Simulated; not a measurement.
# NiO2: structure and electronic properties, part 3 of 4

This session takes NiO2 and sets out to find the equilibrium cell and compute bands, density of states and charges.

DFT PBE+U+D3(BJ), scalar-relativistic, plane waves, PAW. Earlier steps stand in the parts before.

## 4. Second relaxation

input.yaml reads:

```yaml
crystal:
  lattice:
    - [1.4021444806, 0.8095284933, 4.8454028285]
    - [-1.4021444806, 0.8095284933, 4.8454028285]
    - [0.0, -1.6190569867, 4.8454028285]
  atoms:
    - { symbol: Ni, position: [0.0, 0.0, 0.0] }
    - { symbol: O, position: [0.6007779186, 0.6007779186, 0.6007779186] }
    - { symbol: O, position: [0.3992220814, 0.3992220814, 0.3992220814] }
basis:
  ecutwfc: 420
kpoints:
  mp_grid: { grid: [12, 12, 12] }
hamiltonian:
  xc: pbe
  dispersion: d3bj
  hubbard: { sites: [{ species: Ni, l: d, u_eff: 6.2 }] }
scf:
  occupations: { method: gaussian, width: 0.02 }
output:
  forces: true
  stress: true
  eigenvalues: true
relax:
  adjacent_minimum: "off"
  f_tol: 0.005
  max_steps: 80
  cell: { stress_tol: 0.05 }
```

Launch:

```console
$ dft run input.yaml --threads 1 --pin off --max-ram 2560MiB --backend cpu --events-out ev --progress --plain --runs-dir out
```

The program printed:

```text
Warning: RAYON_NUM_THREADS=1 ignored (pool sized by the plan → 1); use --threads N
basis.fft_grid_basis auto: the FFT boxes are laid along the combinations [[1, 0, -1], [0, 1, -1], [0, 0, 1]] of the cell's own vectors, 2.804, 2.804 and 5.109 Å long. The dense box has 20×20×36 points. Along the cell's own vectors, as sized, it would have 36×36×36, 3.24 times as many. Of the 12 symmetry operations that the crystal satisfies within crystal.symmetry.tolerance (time reversal apart; of a slab, those that keep its plane) the dense box along the cell's own vectors carries 12, and the one as laid loses 8 of those. basis.fft_grid_basis: typed keeps the cell's own vectors: state it where this run's energies or levels are differenced outside the engine with another run's, or held beside a run that keeps those vectors.
Ni: projections on atomic orbitals take those of the free atom [Ne] 3s2 3p6 3d8 4s2, of charge +0.00 (hamiltonian.pseudopotentials.projection_atoms); the dataset's partial waves leave at most 1.6e-6 of an orbital's norm unspanned inside its sphere
O: projections on atomic orbitals take those of the free atom [He] 2s2 2p4, of charge +0.00 (hamiltonian.pseudopotentials.projection_atoms); the dataset's partial waves leave at most 1.9e-8 of an orbital's norm unspanned inside its sphere
Engine: dft, x86_64-unknown-linux-gnu
Pseudopotentials: kind: paw
Pseudopotential: Ni, paw, valence charge 18, recommended cutoff 420 eV (normal), Ni.paw
Pseudopotential: O, paw, valence charge 6, recommended cutoff 420 eV (normal), O.paw
Functional definition: PBE
  parameter kappa = 0.804
  parameter beta = 0.06672455060314922
  exchange = pbe_x(kappa = kappa, mu = beta*pi^2/3)
  correlation = pbe_c(beta = beta)
Crystal: 3 atoms, lattice volume = 32.999 Å³
Basis set: ecut = 420 eV, 665 PW (Γ), FFT grids on a1−a3, a2−a3, a3, exchange–correlation on 40×40×72 points (8 copies of the dense FFT grid, shifted against one another)
Bands: 19, of which v1, the nominal top of the filled ones, is band 15 counted from 1 (14 counted from 0)
Symmetry: 12 space group operations
Space group: R-3m (ITA 166), of the structure as read, at distance tolerance 3.2e-5 Å
k-points: 189 of 1728
Non-local potential: Ni, projectors of the file, l = 0: 3, l = 1: 2, l = 2: 3, l = 3: 1
Non-local potential: O, projectors of the file, l = 0: 2, l = 1: 2, l = 2: 1
PAW form: soft (Blöchl's): semilocal exchange-correlation on the pseudo side does not see the compensation charge
PAW one-centre angular grid: Ni, 590 points (default); XC on 64 Gauss nodes
PAW one-centre angular grid: O, 110 points (default); XC on 64 Gauss nodes
Initial density: superposition of atomic densities (chi_scale 0.1, normalization cell, long waves of neutral atoms under a Hubbard term (reshape's long-wave potential 0.24 eV rms, cloud 1.90 Å wide))
Initial wavefunctions: pseudopotential atomic-orbital guess
Functional: x = pbe(κ = 0.804, μ = 0.2195149727645171), c = pbe(β = 0.06672455060314922)
SCF iter   1: F=—  HF=-6974.035200 eV  |F-HF|=—  |Δ(HF+E_count)|=         —  Δρ=3.98e-1  dr2=4.37e1  ethr=3.10e-3  ⟨swp⟩=5.8  Hψ=16087  notcnv=0
preconditioner: auto → LDOS  [metal: Δε(μ)=0.013 eV  Ē_g=14.095 eV  σ=0.020 eV  W_gap=0.34  n_scr=10 (ndim 8)  ℏωp=30.3 eV  f_vac=0.189  D(μ)=2.26/eV (n_scr^D=28)  β→1.0]
SCF iter   2: F=—  HF=-7050.920105 eV  |F-HF|=—  |Δ(HF+E_count)|=    7.69e1  Δρ=1.48e0  dr2=5.19e2  ethr=3.10e-3  ⟨swp⟩=10.9  Hψ=20215  notcnv=0  defer=59  recentre
SCF iter   3: F=—  HF=-6968.529782 eV  |F-HF|=—  |Δ(HF+E_count)|=    8.24e1  Δρ=1.15e-1  dr2=1.60e0  ethr=3.10e-3  ⟨swp⟩=6.1  Hψ=14482  notcnv=0  defer=30
SCF iter   4: F=—  HF=-6968.923541 eV  |F-HF|=—  |Δ(HF+E_count)|=   3.94e-1  Δρ=2.85e-2  dr2=1.56e-1  ethr=3.10e-3  ⟨swp⟩=4.1  Hψ=9392  notcnv=0  defer=2
SCF iter   5: F=—  HF=-6968.965968 eV  |F-HF|=—  |Δ(HF+E_count)|=   4.24e-2  Δρ=2.33e-2  dr2=1.57e-1  ethr=5.21e-4  ⟨swp⟩=4.1  Hψ=7685  notcnv=0  defer=6
SCF iter   6: F=—  HF=-6968.952152 eV  |F-HF|=—  |Δ(HF+E_count)|=   1.38e-2  Δρ=1.24e-2  dr2=4.53e-2  ethr=5.21e-4  ⟨swp⟩=3.3  Hψ=4684  notcnv=0  defer=3
SCF iter   7: F=—  HF=-6968.946336 eV  |F-HF|=—  |Δ(HF+E_count)|=   5.82e-3  Δρ=8.41e-3  dr2=1.37e-2  ethr=1.51e-4  ⟨swp⟩=4.1  Hψ=6302  notcnv=0  defer=8
SCF iter   8: F=—  HF=-6968.947113 eV  |F-HF|=—  |Δ(HF+E_count)|=   7.78e-4  Δρ=1.87e-3  dr2=9.50e-4  ethr=4.56e-5  ⟨swp⟩=3.8  Hψ=6158  notcnv=0  defer=3
SCF iter   9: F=—  HF=-6968.947179 eV  |F-HF|=—  |Δ(HF+E_count)|=   6.60e-5  Δρ=5.80e-4  dr2=6.50e-5  ethr=3.17e-6  ⟨swp⟩=3.0  Hψ=7362  notcnv=0  defer=1
SCF iter  10: F=—  HF=-6968.947193 eV  |F-HF|=—  |Δ(HF+E_count)|=   1.32e-5  Δρ=1.58e-4  dr2=7.43e-6  ethr=2.17e-7  ⟨swp⟩=2.4  Hψ=6479  notcnv=0
SCF iter  11: F=-6968.947192 eV  HF=-6968.947192 eV  |F-HF|=6.70e-9  |Δ(HF+E_count)|=   4.35e-7  Δρ=8.57e-6  dr2=1.14e-8  ethr=3.33e-10  ⟨swp⟩=6.8  Hψ=21220  notcnv=0
SCF 1 converged in 11 iterations: F = -6968.947192 eV  dr2 = 1.14e-8
relax step   1: F+E_penalty+E_count = -6968.94719213 eV  Δ(F+E_penalty+E_count) = +0.000e0 eV  max|allowed force component| = 4.302e-4 eV/Å  Δτ_max = 0.0000 Å  P = -0.009 GPa  Ω = 32.999 Å³  (11 SCF iters, dr2 threshold 1.00e-7 eV, accepted)
Initial density: handed on by an earlier stage of this run
Initial wavefunctions: pseudopotential atomic-orbital guess (no wavefunctions were taken with the density)
iter 1 solved again at ethr=8.33e-8 eV; its pass at ethr=3.10e-3 eV (dr2=2.50e-5 eV) is discarded
SCF iter   1: F=—  HF=-6968.947193 eV  |F-HF|=—  |Δ(HF+E_count)|=         —  Δρ=8.47e-6  dr2=1.14e-8  ethr=8.33e-8  ⟨swp⟩=4.1  Hψ=27744  notcnv=0
preconditioner: auto → none  [insulator: Δε(μ)=1.388 eV  Ē_g=13.335 eV  σ=0.020 eV  W_gap=1.00  n_scr=10 (ndim 8)  ℏωp=30.3 eV  f_vac=0.233  D(μ)=0.00/eV (n_scr^D=0)  ε∞_Penn≈6.2]
SCF iter   2: F=—  HF=-6968.947192 eV  |F-HF|=—  |Δ(HF+E_count)|=   4.01e-7  Δρ=1.73e-5  dr2=7.59e-8  ethr=3.80e-11  ⟨swp⟩=3.0  Hψ=7909  notcnv=0
SCF iter   3: F=—  HF=-6968.947192 eV  |F-HF|=—  |Δ(HF+E_count)|=   6.00e-9  Δρ=7.88e-6  dr2=1.42e-8  ethr=3.80e-11  ⟨swp⟩=3.0  Hψ=6457  notcnv=0
SCF iter   4: F=—  HF=-6968.947192 eV  |F-HF|=—  |Δ(HF+E_count)|=   1.15e-9  Δρ=1.71e-6  dr2=6.06e-10  ethr=3.80e-11  ⟨swp⟩=1.0  Hψ=3591  notcnv=0
SCF iter   5: F=—  HF=-6968.947192 eV  |F-HF|=—  |Δ(HF+E_count)|=  5.28e-11  Δρ=4.36e-7  dr2=3.01e-11  ethr=1.00e-12  ⟨swp⟩=5.8  Hψ=19731  notcnv=0
SCF iter   6: F=-6968.947192 eV  HF=-6968.947192 eV  |F-HF|=3.64e-12  |Δ(HF+E_count)|=  2.00e-11  Δρ=1.55e-7  dr2=6.61e-12  ethr=1.00e-12  ⟨swp⟩=6.0  Hψ=17022  notcnv=0
SCF 2 converged in 6 iterations: F = -6968.947192 eV  dr2 = 6.61e-12
relax step   2: F+E_penalty+E_count = -6968.94719213 eV  Δ(F+E_penalty+E_count) = -7.057e-9 eV  max|allowed force component| = 3.751e-4 eV/Å  Δτ_max = 0.0000 Å  P = -0.011 GPa  Ω = 32.999 Å³  stress off target by 2.92e-2 GPa  SCF on the basis re-selected at this cell (its energy is not comparable with the rows above)  (6 SCF iters)
basis re-selected at this cell: Δ(F+E_penalty+E_count) = -7.057e-9 eV, ΔP = -0.001 GPa vs the last step (what re-selecting the basis moved, of the pressure what is left beyond the Pulay correction that the steps carried, after the strain that the cell walked since its last selection, with what the two solves' SCF thresholds leave and, on support functions, any second-order correction that the steps lacked; it is no measure of the basis error at this ecutwfc). This SCF's stress stands 2.92e-2 GPa from its target on what of the cell is left free (relax.cell.stress_tol is 5.00e-2 GPa) and its largest allowed force component is 3.75e-4 eV/Å (relax.f_tol is 5.00e-3 eV/Å): within both
SCF converged after 6 iterations
Free energy (F): -6968.947192 eV
Harris-Foulkes:  -6968.947192 eV  (|F-HF|=3.64e-12)
Internal energy: -6968.947192 eV  (E = F + TS)
E sigma→0 (E₀):  -6968.947192 eV
Fermi energy:    6.717740 eV
--- Per-component energies (eV) ---
  E_band       = -540.088478
  E_kinetic    = 623.581006
  E_local      = -6392.700602  (includes V_loc(G=0)·N_el)
  E_nonlocal   = 723.937084
  E_hartree    = 2698.826179
  E_xc         = -230.770780
  E_vxc        = -295.530127  (∫ρ·V_xc dr)
  E_hubbard    = 3.165258  (on-site DFT+U / exact-exchange correction)
  E_vhub       = -19.076355  (the Hubbard potential's part of the band-sum identity)
  E_paw        = -1935.518247  (= ΣΔE_a)
  E_vpaw       = -577.956461  (= ΣTr[D̂ρ^β])
  E_aug_tail   = 0.004854  (compensation charges beyond the density's cutoff)
  E_ewald      = -2459.035324
  E_disp       = -0.436621  (pairwise vdW)
  E_smearing   = -0.000000  (= −TS)
  E_closure    = -0.000000  (closes the sum)
  Σ components = -6968.947192   (vs F -6968.947192, Δ=0.00e0)
--- Forces (eV/Å), atoms counted from 1 ---
  atom   1  Ni     0.00000000     0.00000000     0.00000000
  atom   2  O      0.00000000     0.00000000    -0.00037507
  atom   3  O      0.00000000    -0.00000000     0.00037507
  max |Σ_I F_I| component: 9.86e-31 eV/Å
--- Stress (GPa, compression-positive) ---
       -0.001191      -0.000000      -0.000000
       -0.000000      -0.001191       0.000000
       -0.000000       0.000000      -0.029194
  P = ⅓ Tr σ = -0.0105 GPa (-0.105 kbar)
--- Band table (eV; the first three rows and the last of 189) ---
  k-point 0: bands = ["-97.3599", "-57.8025", "-57.8025", "-57.5208", "-13.0007", "-10.6764", "-0.4615", "0.4218", "0.4218", "2.3273", "2.3273", "4.6156", "5.4233", "5.4233", "5.6902", "8.6686", "8.6686", "14.0097", "17.7815"]
  k-point 1: bands = ["-97.3596", "-57.8058", "-57.8033", "-57.5204", "-12.9103", "-10.6824", "-0.3647", "0.3395", "0.5071", "2.2433", "2.2914", "4.4682", "5.2882", "5.4128", "5.7954", "8.4539", "8.6269", "14.3370", "18.1210"]
  k-point 2: bands = ["-97.3586", "-57.8150", "-57.8055", "-57.5191", "-12.6529", "-10.7018", "-0.1060", "0.1482", "0.7562", "2.0301", "2.1485", "4.0758", "5.0385", "5.3295", "5.9825", "7.9773", "8.5395", "15.1690", "18.9585"]
  k-point 188: bands = ["-97.3599", "-57.8025", "-57.8025", "-57.5209", "-12.9248", "-10.8138", "-0.1094", "0.4159", "0.4159", "2.3221", "2.3221", "4.5922", "5.1462", "5.4719", "5.4719", "8.6296", "8.6296", "16.0465", "16.0604"]
Occupation matrices written to <dir>
--- Relaxed structure (1 steps of the walk, 1 accepted, 1 SCFs on fresh bases) ---
  F+E_penalty+E_count = -6968.94719213 eV   max|allowed force component| = 3.751e-4 eV/Å   (the final SCF, on the basis selected at the relaxed cell)
  cell:  # Å, volume = 32.9994 Å³
    - [1.402144480614008, 0.809528493308579, 4.845402828502785]
    - [-1.402144480614008, 0.809528493308579, 4.845402828502785]
    - [0.0, -1.6190569866671585, 4.845402828494431]
  atoms:
    - { symbol: Ni, position: [0.0, 0.0, 0.0] }
    - { symbol: O, position: [0.6007779186, 0.6007779186, 0.6007779186000001] }
    - { symbol: O, position: [0.39922208140000004, 0.39922208140000004, 0.3992220814000001] }
```

Wall time 15 s (1 thread of Intel Xeon 6975P-C (Granite Rapids), shared host); peak memory 0.5 GiB.

The steps of the relaxation:

```
step  E - E(step 1) (eV/cell)  largest force component (eV/Å)  pressure (GPa)  volume (Å³)
   1                   0.0000                          0.0004           -0.01        33.00
   2                   0.0000                          0.0004           -0.01        33.00
```

Step 1 is the start. Step 2 repeats the geometry before it on a plane-wave basis chosen anew for that cell, so its energy need not be comparable with the rows above.

Lengths and angles in the start's conventional setting:

|  | before | after | change |
| --- | --- | --- | --- |
| a (Å) | 2.804 | 2.804 | 0.0 % |
| b (Å) | 2.804 | 2.804 | 0.0 % |
| c (Å) | 14.536 | 14.536 | 0.0 % |
| volume (Å³/atom) | 11.00 | 11.00 | 0.0 % |
| shortest distance (Å) | 1.881 | 1.881 | 0.0 % |
| space group (0.01 Å) | R-3m | R-3m | same |

Forces and stress were held to the start's 12 operations: a distortion of lower symmetry was not tested.

## 5. Variant: occupations.method tetrahedron, width left out

Changes to input.yaml since step 4:

```diff
@@ -18,11 +18,6 @@
 scf:
-  occupations: { method: gaussian, width: 0.02 }
+  occupations: { method: tetrahedron }
 output:
   forces: true
+  eigenvalues: true
   stress: true
-  eigenvalues: true
-relax:
-  adjacent_minimum: "off"
-  f_tol: 0.005
-  max_steps: 80
-  cell: { stress_tol: 0.05 }
```

Launch:

```console
$ dft run input.yaml --threads 1 --pin off --max-ram 2560MiB --backend cpu --events-out ev --progress --plain --runs-dir out
```

The program printed, shortened:

```text
Warning: output.forces, output.stress, relax.cell or npt_langevin: where a Kohn–Sham band that disperses or a degenerate level is filled in part under the method tetrahedron, the forces or the stress that this run publishes need not agree with its energy (scf.occupations.method in the [...]
Warning: RAYON_NUM_THREADS=1 ignored (pool sized by the plan → 1); use --threads N
[...]
  atom   1  Ni     0.00000000    -0.00000000    -0.00000000
  atom   2  O      0.00000000     0.00000000    -0.00032790
  atom   3  O      0.00000000    -0.00000000     0.00032790
[...]
--- Stress (GPa, compression-positive) ---
       -0.001123      -0.000000      -0.000000
       -0.000000      -0.001123       0.000000
       -0.000000       0.000000      -0.028697
  P = ⅓ Tr σ = -0.0103 GPa (-0.103 kbar)
--- Band table (eV; the first three rows and the last of 189) ---
  k-point 0: bands = ["-97.3598", "-57.8024", "-57.8024", "-57.5207", "-13.0007", "-10.6764", "-0.4614", "0.4218", "0.4218", "2.3274", "2.3274", "4.6157", "5.4233", "5.4233", "5.6903", "8.6687", "8.6687", "14.0097", "17.7815"]
[...]
Occupation matrices written to <dir>
```

Wall time 6.7 s (1 thread of Intel Xeon 6975P-C (Granite Rapids), shared host); peak memory 0.48 GiB.

| run | ending | energy change | pressure (GPa) | gap (eV) | force (eV/Å) | cycles | time |
| --- | --- | --- | --- | --- | --- | --- | --- |
| step 4 | converged | 0 | 0.0 | 1.39 | 0.00 | - | 15 s |
| variant | converged | 0.0 meV/atom (σ→0) | 0.0 | 1.39 | 0.00 | 11 | 6.7 s |

The changed input (smearing) leaves the energy the same to the digits printed.

[end of part 3 of 4]
